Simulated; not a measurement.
# C₂H₂ with SiH₃F: superposition error and deformation

Aim: split the binding of a pair into the counterpoise interaction, the basis-set superposition error and the cost of deforming the fragments.

Computed with an electronic-structure code, Gaussian basis. Level: PBE0-D4 structures, single points in def2-TZVPPD.

Levels: PBE-D4, revPBE-D4, BLYP-D4, r2SCAN-D4, B97M-V, PBE0-D4, B3LYP-D4, HSE06-D4, wB97X-V, wB97M-V, B2PLYP, Hartree-Fock, MP2, CCSD, CCSD(T).

Cores are frozen in the correlated methods. B3LYP uses VWN-RPA correlation. B2PLYP carries no dispersion term here.

129 further runs of the same task are left out: 129 set aside as unsound or not needed. Runs told in other sessions of the task aren't counted.

**1. Where the work starts**

The relaxed pair: 9 atoms, charge 0, spin multiplicity 1.

Atoms are counted from 1 here; the program's logs count them from 0.

Bond lengths: C1–C2 1.197 Å, C1–H3 1.066 Å, C2–H4 1.065 Å, Si5–F6 1.605 Å, Si5–H7 1.480 Å, Si5–H8 1.483 Å, Si5–H9 1.480 Å. Angles: C2–C1–H3 178.7°, C1–C2–H4 179.5°, F6–Si5–H7 108.6°, F6–Si5–H8 107.3°, F6–Si5–H9 108.6°, H7–Si5–H8 110.5°, H7–Si5–H9 111.3°, H8–Si5–H9 110.5°.

Coordinates:

```csv
atom,x (Å),y (Å),z (Å)
C1,0.1993,-0.7338,-1.7900
C2,0.1698,0.3186,-2.3606
H3,0.2230,-1.6585,-1.2611
H4,0.1445,1.2497,-2.8764
Si5,-0.1508,0.2095,1.6608
F6,-0.0081,-1.3467,1.2942
H7,1.0647,0.9158,1.1982
H8,-0.2780,0.3060,3.1350
H9,-1.3643,0.7397,1.0000
```

Atoms 1 to 4 are fragment A (C₂H₂), the rest fragment B (SiH₃F). From earlier runs, pair energy (eV) and counterpoise interaction (kcal/mol):

```csv
method,E(pair),interaction
PBE-D4,-12741.61605,-2.12
revPBE-D4,-12748.47370,-1.90
BLYP-D4,-12750.50703,-1.85
r2SCAN-D4,-12748.08637,-2.03
B97M-V,-12748.37113,-1.96
PBE0-D4,-12742.61966,-2.13
B3LYP-D4,-12752.48625,-2.06
HSE06-D4,-12742.18457,-2.11
wB97X-V,-12748.51264,-2.00
wB97M-V,-12748.97929,-1.99
B2PLYP,-12744.87947,-0.94
Hartree-Fock,-12710.04153,-0.27
MP2,-12729.00239,-1.65
CCSD(T),-12730.66470,-1.62
```

First each fragment is run alone in its own basis, frozen in the shape it has in the pair (a, b).

**2. PBE-D4/def2-TZVPPD**

Contents of a/in.yaml:

```yaml
crystal:
  periodic: [false, false, false]
  atoms:
    - {symbol: C, position_ang: [0.199322, -0.733838, -1.790007]}
    - {symbol: C, position_ang: [0.169787, 0.318559, -2.360600]}
    - {symbol: H, position_ang: [0.223004, -1.658540, -1.261131]}
    - {symbol: H, position_ang: [0.144518, 1.249723, -2.876378]}
basis:
  gaussian: {orbitals: "def2-TZVPPD.json"}
hamiltonian: {xc: pbe, dispersion: d4}
```

Contents of b/in.yaml:

```yaml
crystal:
  periodic: [false, false, false]
  atoms:
    - {symbol: Si, position_ang: [-0.150849, 0.209472, 1.660818]}
    - {symbol: F, position_ang: [-0.008123, -1.346715, 1.294222]}
    - {symbol: H, position_ang: [1.064698, 0.915790, 1.198209]}
    - {symbol: H, position_ang: [-0.278028, 0.306012, 3.135015]}
    - {symbol: H, position_ang: [-1.364330, 0.739736, 0.999952]}
basis:
  gaussian: {orbitals: "def2-TZVPPD.json"}
hamiltonian: {xc: pbe, dispersion: d4}
```

The basis file named in the input lies beside it (Basis Set Exchange, JSON).

Each run has its own folder and the same command.

On the command line:

```bash
$ dft run in.yaml --threads 4 --pin off --events-out ev --progress --plain --max-ram 9574MiB
```

a printed (excerpt; [...] marks lines left out):

```text
Functional definition: PBE
  name "PBE"
  cite "Perdew, Burke & Ernzerhof, Phys. Rev. Lett. 77, 3865 (1996) doi:10.1103/PhysRevLett.77.3865"
  parent pbe
[...]
466 factors; their error is unknown
[...]
mean field -2102.14090922 eV, -77.2522535314 hartree, gradient 1.0e-5 eV, S^2 0.000000; 0 other end points of the search recorded, 0 dependent functions left out
reference -2102.14093789 eV, -77.2522545853 hartree; 7, 7 occupied and 101, 101 virtual orbitals, 466 factors
Total energy: -2102.17054344 eV, -77.2533425689 hartree
```

b printed (excerpt; [...] marks lines left out):

```text
[... 4 set-up lines as earlier in the session ...]
[...]
679 factors; their error is unknown
[...]
mean field -10639.30275249 eV, -390.9871645755 hartree, gradient 3.3e-5 eV, S^2 0.000000; 0 other end points of the search recorded, 0 dependent functions left out
reference -10639.30279486 eV, -390.9871661325 hartree; 13, 13 occupied and 126, 126 virtual orbitals, 679 factors
Total energy: -10639.34971641 eV, -390.9888904679 hartree
```

Times: 0.35 s (a), 0.5 s (b) on 4 threads of Arm Neoverse V1, shared host.

**3. r2SCAN-D4/def2-TZVPPD**

Each input of step 2 (a, b) changes in the same lines:

```diff
-hamiltonian: {xc: pbe, dispersion: d4}
+hamiltonian: {xc: r2scan, dispersion: d4}
```

The same command starts each run, in its folder.

On the command line:

```bash
$ dft run in.yaml --threads 4 --pin off --events-out ev --progress --plain --max-ram 9574MiB
```

Log of a (excerpt; [...] marks lines left out):

```text
Functional definition: r2SCAN
  name "r2SCAN"
  cite "Furness, Kaplan, Ning, Perdew & Sun, J. Phys. Chem. Lett. 11, 8208 (2020) doi:10.1021/acs.jpclett.0c02405"
  cite "Furness, Kaplan, Ning, Perdew & Sun, J. Phys. Chem. Lett. 11, 9248 (2020) doi:10.1021/acs.jpclett.0c03077"
  parent r2scan
[...]
466 factors; their error is unknown
[...]
mean field -2103.63690975 eV, -77.3072305371 hartree, gradient 2.7e-5 eV, S^2 0.000000; 0 other end points of the search recorded, 0 dependent functions left out
reference -2103.63691745 eV, -77.3072308201 hartree; 7, 7 occupied and 101, 101 virtual orbitals, 466 factors
Total energy: -2103.64364794 eV, -77.3074781609 hartree
```

Log of b (excerpt; [...] marks lines left out):

```text
[... 5 set-up lines as earlier in the session ...]
[...]
679 factors; their error is unknown
[...]
mean field -10644.34123177 eV, -391.1723252737 hartree, gradient 2.6e-5 eV, S^2 0.000000; 0 other end points of the search recorded, 0 dependent functions left out
reference -10644.34124555 eV, -391.1723257802 hartree; 13, 13 occupied and 126, 126 virtual orbitals, 679 factors
Total energy: -10644.35175996 eV, -391.1727121776 hartree
```

Times: 0.7 s (a), 1.1 s (b) on 4 threads of Arm Neoverse V1, shared host.

**4. PBE0-D4/def2-TZVPPD**

Each input of step 3 (a, b) changes in the same lines:

```diff
-hamiltonian: {xc: r2scan, dispersion: d4}
+hamiltonian: {xc: pbe0, dispersion: d4}
+output: {orbitals: {seedname: orbitals}}
```

One command serves all of them, each in its own folder.

On the command line:

```bash
$ dft run in.yaml --threads 4 --pin off --events-out ev --progress --plain --max-ram 9574MiB
```

Log of a (excerpt; [...] marks lines left out):

```text
Functional definition: PBE0
  name "PBE0"
  cite "Adamo & Barone, J. Chem. Phys. 110, 6158 (1999) doi:10.1063/1.478522"
[... 2 set-up lines as earlier in the session ...]
[...]
466 factors; their error is unknown
[...]
mean field -2102.27439178 eV, -77.2571589253 hartree, gradient 7.9e-5 eV, S^2 0.000000; 0 other end points of the search recorded, 0 dependent functions left out
reference -2102.27441248 eV, -77.2571596859 hartree; 7, 7 occupied and 101, 101 virtual orbitals, 466 factors
Total energy: -2102.29851307 eV, -77.2580453662 hartree
```

Log of b (excerpt; [...] marks lines left out):

```text
[... 5 set-up lines as earlier in the session ...]
[...]
696 factors; their error is unknown
[...]
mean field -10640.18739860 eV, -391.0196747203 hartree, gradient 1.1e-5 eV, S^2 0.000000; 0 other end points of the search recorded, 0 dependent functions left out
reference -10640.18743057 eV, -391.0196758954 hartree; 13, 13 occupied and 126, 126 virtual orbitals, 696 factors
Total energy: -10640.22586022 eV, -391.0210881591 hartree
```

Wall times: 0.35 s (a), 0.65 s (b) on 4 threads of Arm Neoverse V1, shared host.

**5. B3LYP-D4/def2-TZVPPD**

The same edit goes into each in.yaml of step 4 (a, b):

```diff
-hamiltonian: {xc: pbe0, dispersion: d4}
-output: {orbitals: {seedname: orbitals}}
+hamiltonian: {xc: {name: B3LYP}, dispersion: d4}
```

The same command starts each run, in its folder.

On the command line:

```bash
$ dft run in.yaml --threads 4 --pin off --events-out ev --progress --plain --max-ram 9574MiB
```

Log of a (excerpt; [...] marks lines left out):

```text
Functional definition: B3LYP
  name "B3LYP"
  cite "Stephens, Devlin, Chabalowski & Frisch, J. Phys. Chem. 98, 11623 (1994) doi:10.1021/j100096a001"
  cite "Becke, Phys. Rev. A 38, 3098 (1988) doi:10.1103/PhysRevA.38.3098"
  cite "Lee, Yang & Parr, Phys. Rev. B 37, 785 (1988) doi:10.1103/PhysRevB.37.785"
  cite "Vosko, Wilk & Nusair, Can. J. Phys. 58, 1200 (1980) doi:10.1139/p80-159"
[...]
466 factors; their error is unknown
[...]
mean field -2105.22857092 eV, -77.3657230060 hartree, gradient 1.8e-5 eV, S^2 0.000000; 0 other end points of the search recorded, 0 dependent functions left out
reference -2105.22875666 eV, -77.3657298319 hartree; 7, 7 occupied and 101, 101 virtual orbitals, 466 factors
Total energy: -2105.27671684 eV, -77.3674923360 hartree
```

b printed (excerpt; [...] marks lines left out):

```text
[... 6 set-up lines as earlier in the session ...]
[...]
689 factors; their error is unknown
[...]
mean field -10647.04017917 eV, -391.2715097615 hartree, gradient 1.1e-5 eV, S^2 0.000000; 0 other end points of the search recorded, 0 dependent functions left out
reference -10647.04040886 eV, -391.2715182024 hartree; 13, 13 occupied and 126, 126 virtual orbitals, 689 factors
Total energy: -10647.11672976 eV, -391.2743229437 hartree
```

Wall times: 0.4 s (a), 0.8 s (b) on 4 threads of Arm Neoverse V1, shared host.

**6. wB97X-V/def2-TZVPPD**

The same edit goes into each in.yaml of step 5 (a, b):

```diff
-hamiltonian: {xc: {name: B3LYP}, dispersion: d4}
+hamiltonian: {xc: {name: wB97X-V}}
```

Each run has its own folder and the same command.

On the command line:

```bash
$ dft run in.yaml --threads 4 --pin off --events-out ev --progress --plain --max-ram 9574MiB
```

Log of a (excerpt; [...] marks lines left out):

```text
Functional definition: wB97X-V
  name "wB97X-V"
  cite "Mardirossian & Head-Gordon, Phys. Chem. Chem. Phys. 16, 9904 (2014) doi:10.1039/C3CP54374A"
  cite "Becke, J. Chem. Phys. 107, 8554 (1997) doi:10.1063/1.475007"
  cite "Vydrov & Van Voorhis, J. Chem. Phys. 133, 244103 (2010) doi:10.1063/1.3521275"
[...]
      + integral(e_c_pw_opposite_spin*poly(b97_u_opposite, cos0, cos1)) + vv10(b, c)
466 factors; their error is unknown
146 factors; integrals over basis functions are off by at most 4.8e-5 eV
[...]
mean field -2104.32756472 eV, -77.3326116389 hartree, gradient 5.9e-5 eV, S^2 0.000000; 0 other end points of the search recorded, 0 dependent functions left out
reference -2104.32756342 eV, -77.3326115913 hartree; 7, 7 occupied and 101, 101 virtual orbitals, 466 factors
Total energy: -2104.32756342 eV, -77.3326115913 hartree
```

Output in b (excerpt; [...] marks lines left out):

```text
[... 5 set-up lines as earlier in the session ...]
[...]
      + integral(e_c_pw_opposite_spin*poly(b97_u_opposite, cos0, cos1)) + vv10(b, c)
689 factors; their error is unknown
200 factors; integrals over basis functions are off by at most 2.4e-5 eV
[...]
mean field -10644.09515555 eV, -391.1632821395 hartree, gradient 2.3e-5 eV, S^2 0.000000; 0 other end points of the search recorded, 0 dependent functions left out
reference -10644.09515344 eV, -391.1632820620 hartree; 13, 13 occupied and 126, 126 virtual orbitals, 689 factors
Total energy: -10644.09515344 eV, -391.1632820620 hartree
```

Wall times: 0.9 s (a), 1.9 s (b) on 4 threads of Arm Neoverse V1, shared host.

**7. wB97M-V/def2-TZVPPD**

Each input of step 6 (a, b) changes in the same lines:

```diff
-hamiltonian: {xc: {name: wB97X-V}}
+hamiltonian: {xc: {name: wB97M-V}}
```

Each run has its own folder and the same command.

On the command line:

```bash
$ dft run in.yaml --threads 4 --pin off --events-out ev --progress --plain --max-ram 9574MiB
```

Output in a (excerpt; [...] marks lines left out):

```text
Functional definition: wB97M-V
  name "wB97M-V"
  cite "Mardirossian & Head-Gordon, J. Chem. Phys. 144, 214110 (2016) doi:10.1063/1.4952647"
[... 2 set-up lines as earlier in the session ...]
  # Of w^i u^j: cxij and so on, Table III.
[...]
  gx(w, u) = 1 - cx + cx01*u + cx10*w
[...]
      + integral(e_c_pw_mod_opposite_spin*gos(b97_w_opposite, b97_u_opposite)) + vv10(b, c)
466 factors; their error is unknown
146 factors; integrals over basis functions are off by at most 4.8e-5 eV
[...]
mean field -2104.13149822 eV, -77.3254063280 hartree, gradient 1.3e-5 eV, S^2 0.000000; 0 other end points of the search recorded, 0 dependent functions left out
reference -2104.13153117 eV, -77.3254075388 hartree; 7, 7 occupied and 101, 101 virtual orbitals, 466 factors
Total energy: -2104.13153117 eV, -77.3254075388 hartree
```

Log of b (excerpt; [...] marks lines left out):

```text
[... 5 set-up lines as earlier in the session ...]
  # Of w^i u^j: cxij and so on, Table III.
[...]
  gx(w, u) = 1 - cx + cx01*u + cx10*w
[...]
      + integral(e_c_pw_mod_opposite_spin*gos(b97_w_opposite, b97_u_opposite)) + vv10(b, c)
684 factors; their error is unknown
200 factors; integrals over basis functions are off by at most 2.4e-5 eV
[...]
mean field -10644.75784878 eV, -391.1876356665 hartree, gradient 5.7e-6 eV, S^2 0.000000; 0 other end points of the search recorded, 0 dependent functions left out
reference -10644.75790125 eV, -391.1876375950 hartree; 13, 13 occupied and 126, 126 virtual orbitals, 684 factors
Total energy: -10644.75790125 eV, -391.1876375950 hartree
```

Times: 0.95 s (a), 2 s (b) on 4 threads of Arm Neoverse V1, shared host.

**8. B2PLYP/def2-TZVPPD**

The same edit goes into each in.yaml of step 7 (a, b):

```diff
-hamiltonian: {xc: {name: wB97M-V}}
+hamiltonian: {xc: {name: B2PLYP}}
```

Each run has its own folder and the same command.

On the command line:

```bash
$ dft run in.yaml --threads 4 --pin off --events-out ev --progress --plain --max-ram 9574MiB
```

Log of a (excerpt; [...] marks lines left out):

```text
Functional definition: B2PLYP
  name "B2PLYP"
  cite "Grimme, J. Chem. Phys. 124, 034108 (2006) doi:10.1063/1.2148954"
[... 2 set-up lines as earlier in the session ...]
[...]
628 factors; integrals over basis functions are off by at most 8.3e-4 eV
[...]
mean field -2100.43783169 eV, -77.1896665865 hartree, gradient 2.3e-6 eV, S^2 0.000000; 0 other end points of the search recorded, 0 dependent functions left out
2 core orbitals not correlated: weight in the atoms' cores, before any rotation towards them, 1.000 or more for the frozen orbitals, at most 0.000 for the correlated occupied ones
reference -2100.43794697 eV, -77.1896708232 hartree; 5, 5 occupied and 101, 101 virtual orbitals, 628 factors
second order -10.44510658 eV of doubles, -0.00000000 eV of singles
Total energy: -2103.25812575 eV, -77.2933104816 hartree
```

Output in b (excerpt; [...] marks lines left out):

```text
[... 5 set-up lines as earlier in the session ...]
[...]
796 factors; integrals over basis functions are off by at most 1.6e-3 eV
[...]
mean field -10638.19804776 eV, -390.9465674257 hartree, gradient 3.3e-6 eV, S^2 0.000000; 0 other end points of the search recorded, 0 dependent functions left out
6 core orbitals not correlated: weight in the atoms' cores, before any rotation towards them, 1.000 or more for the frozen orbitals, at most 0.000 for the correlated occupied ones
reference -10638.19819399 eV, -390.9465727995 hartree; 7, 7 occupied and 126, 126 virtual orbitals, 796 factors
second order -12.50031977 eV of doubles, -0.00000000 eV of singles
Total energy: -10641.57328033 eV, -391.0706049347 hartree
```

They took 0.6 s (a), 1 s (b) on 4 threads of Arm Neoverse V1, shared host.

**9. BLYP-D4/def2-TZVPPD**

Each input of step 8 (a, b) changes in the same lines:

```diff
-hamiltonian: {xc: {name: B2PLYP}}
+hamiltonian: {xc: {name: BLYP}, dispersion: d4}
```

Each run has its own folder and the same command.

On the command line:

```bash
$ dft run in.yaml --threads 4 --pin off --events-out ev --progress --plain --max-ram 9574MiB
```

Log of a (excerpt; [...] marks lines left out):

```text
Functional definition: BLYP
  name "BLYP"
[... 2 set-up lines as earlier in the session ...]
[...]
466 factors; their error is unknown
[...]
mean field -2104.35808425 eV, -77.3337332110 hartree, gradient 9.9e-6 eV, S^2 0.000000; 0 other end points of the search recorded, 0 dependent functions left out
reference -2104.35833808 eV, -77.3337425391 hartree; 7, 7 occupied and 101, 101 virtual orbitals, 466 factors
Total energy: -2104.42794790 eV, -77.3363006527 hartree
```

Log of b (excerpt; [...] marks lines left out):

```text
[... 4 set-up lines as earlier in the session ...]
[...]
679 factors; their error is unknown
[...]
mean field -10645.88580089 eV, -391.2290871422 hartree, gradient 2.9e-5 eV, S^2 0.000000; 0 other end points of the search recorded, 0 dependent functions left out
reference -10645.88610552 eV, -391.2290983371 hartree; 13, 13 occupied and 126, 126 virtual orbitals, 679 factors
Total energy: -10645.99461055 eV, -391.2330858235 hartree
```

Wall times: 0.35 s (a), 0.65 s (b) on 4 threads of Arm Neoverse V1, shared host.

**10. revPBE-D4/def2-TZVPPD**

Each input of step 9 (a, b) changes in the same lines:

```diff
-hamiltonian: {xc: {name: BLYP}, dispersion: d4}
+hamiltonian: {xc: {name: revPBE}, dispersion: d4}
```

Each run has its own folder and the same command.

On the command line:

```bash
$ dft run in.yaml --threads 4 --pin off --events-out ev --progress --plain --max-ram 9574MiB
```

Log of a (excerpt; [...] marks lines left out):

```text
Functional definition: revPBE
  name "revPBE"
  cite "Zhang & Yang, Phys. Rev. Lett. 80, 890 (1998) doi:10.1103/PhysRevLett.80.890"
[... 1 set-up line as earlier in the session ...]
[...]
466 factors; their error is unknown
[...]
mean field -2104.52986966 eV, -77.3400462082 hartree, gradient 8.8e-5 eV, S^2 0.000000; 0 other end points of the search recorded, 0 dependent functions left out
reference -2104.52990589 eV, -77.3400475398 hartree; 7, 7 occupied and 101, 101 virtual orbitals, 466 factors
Total energy: -2104.64529368 eV, -77.3442879630 hartree
```

Log of b (excerpt; [...] marks lines left out):

```text
[... 4 set-up lines as earlier in the session ...]
[...]
679 factors; their error is unknown
[...]
mean field -10643.57595716 eV, -391.1442019507 hartree, gradient 3.5e-5 eV, S^2 0.000000; 0 other end points of the search recorded, 0 dependent functions left out
reference -10643.57601029 eV, -391.1442039032 hartree; 13, 13 occupied and 126, 126 virtual orbitals, 679 factors
Total energy: -10643.74139636 eV, -391.1502817293 hartree
```

Wall times: 0.3 s (a), 0.55 s (b) on 4 threads of Arm Neoverse V1, shared host.

**11. B97M-V/def2-TZVPPD**

The same edit goes into each in.yaml of step 10 (a, b):

```diff
-hamiltonian: {xc: {name: revPBE}, dispersion: d4}
+hamiltonian: {xc: {name: B97M-V}}
```

One command serves all of them, each in its own folder.

On the command line:

```bash
$ dft run in.yaml --threads 4 --pin off --events-out ev --progress --plain --max-ram 9574MiB
```

a printed (excerpt; [...] marks lines left out):

```text
Functional definition: B97M-V
  name "B97M-V"
  cite "Mardirossian & Head-Gordon, J. Chem. Phys. 142, 074111 (2015) doi:10.1063/1.4907719"
[... 2 set-up lines as earlier in the session ...]
  # Of w^i u^j: cxij and so on, Table III.
[...]
  gx(w, u) = cx00 + cx01*u + cx02*u^2 + (cx10 + cx11*u)*w
[...]
  gos(w, u) = cos00 + cos01*u + cos03*u^3 + cos10*w + cos32*w^3*u^2
[...]
      + integral(e_c_pw_mod_opposite_spin*gos(b97_w_opposite, b97_u_opposite)) + vv10(b, c)
466 factors; their error is unknown
[...]
mean field -2105.06291307 eV, -77.3596351923 hartree, gradient 2.3e-5 eV, S^2 0.000000; 0 other end points of the search recorded, 0 dependent functions left out
reference -2105.06295278 eV, -77.3596366516 hartree; 7, 7 occupied and 101, 101 virtual orbitals, 466 factors
Total energy: -2105.06295278 eV, -77.3596366516 hartree
```

Output in b (excerpt; [...] marks lines left out):

```text
[... 5 set-up lines as earlier in the session ...]
  # Of w^i u^j: cxij and so on, Table III.
[...]
  gx(w, u) = cx00 + cx01*u + cx02*u^2 + (cx10 + cx11*u)*w
[...]
  gos(w, u) = cos00 + cos01*u + cos03*u^3 + cos10*w + cos32*w^3*u^2
[...]
      + integral(e_c_pw_mod_opposite_spin*gos(b97_w_opposite, b97_u_opposite)) + vv10(b, c)
679 factors; their error is unknown
[...]
mean field -10643.21910305 eV, -391.1310878039 hartree, gradient 5.9e-5 eV, S^2 0.000000; 0 other end points of the search recorded, 0 dependent functions left out
reference -10643.21916519 eV, -391.1310900875 hartree; 13, 13 occupied and 126, 126 virtual orbitals, 679 factors
Total energy: -10643.21916519 eV, -391.1310900875 hartree
```

Wall times: 1.1 s (a), 2 s (b) on 4 threads of Arm Neoverse V1, shared host.

**12. HSE06-D4/def2-TZVPPD**

The same edit goes into each in.yaml of step 11 (a, b):

```diff
-hamiltonian: {xc: {name: B97M-V}}
+hamiltonian: {xc: hse06, dispersion: d4}
```

One command serves all of them, each in its own folder.

On the command line:

```bash
$ dft run in.yaml --threads 4 --pin off --events-out ev --progress --plain --max-ram 9574MiB
```

a printed (excerpt; [...] marks lines left out):

```text
Functional definition: HSE06
  name "HSE06"
  cite "Heyd, Scuseria & Ernzerhof, J. Chem. Phys. 118, 8207 (2003) doi:10.1063/1.1564060"
  cite "Krukau, Vydrov, Izmaylov & Scuseria, J. Chem. Phys. 125, 224106 (2006) doi:10.1063/1.2404663"
  cite "Heyd & Scuseria, J. Chem. Phys. 120, 7274 (2004) doi:10.1063/1.1668634"
  cite "Ernzerhof & Perdew, J. Chem. Phys. 109, 3313 (1998) doi:10.1063/1.476928"
[...]
466 factors; their error is unknown
49 factors; integrals over basis functions are off by at most 8.6e-5 eV
[...]
mean field -2102.14676715 eV, -77.2524688066 hartree, gradient 9.3e-6 eV, S^2 0.000000; 0 other end points of the search recorded, 0 dependent functions left out
reference -2102.14679462 eV, -77.2524698161 hartree; 7, 7 occupied and 101, 101 virtual orbitals, 466 factors
Total energy: -2102.16883282 eV, -77.2532797050 hartree
```

Output in b (excerpt; [...] marks lines left out):

```text
[... 6 set-up lines as earlier in the session ...]
[...]
696 factors; their error is unknown
66 factors; integrals over basis functions are off by at most 4.2e-6 eV
[...]
mean field -10639.88572552 eV, -391.0085884395 hartree, gradient 8.7e-5 eV, S^2 0.000000; 0 other end points of the search recorded, 0 dependent functions left out
reference -10639.88576802 eV, -391.0085900012 hartree; 13, 13 occupied and 126, 126 virtual orbitals, 696 factors
Total energy: -10639.92111740 eV, -391.0098890667 hartree
```

Wall times: 0.45 s (a), 0.7 s (b) on 4 threads of Arm Neoverse V1, shared host.

[end of part 1 of 3]
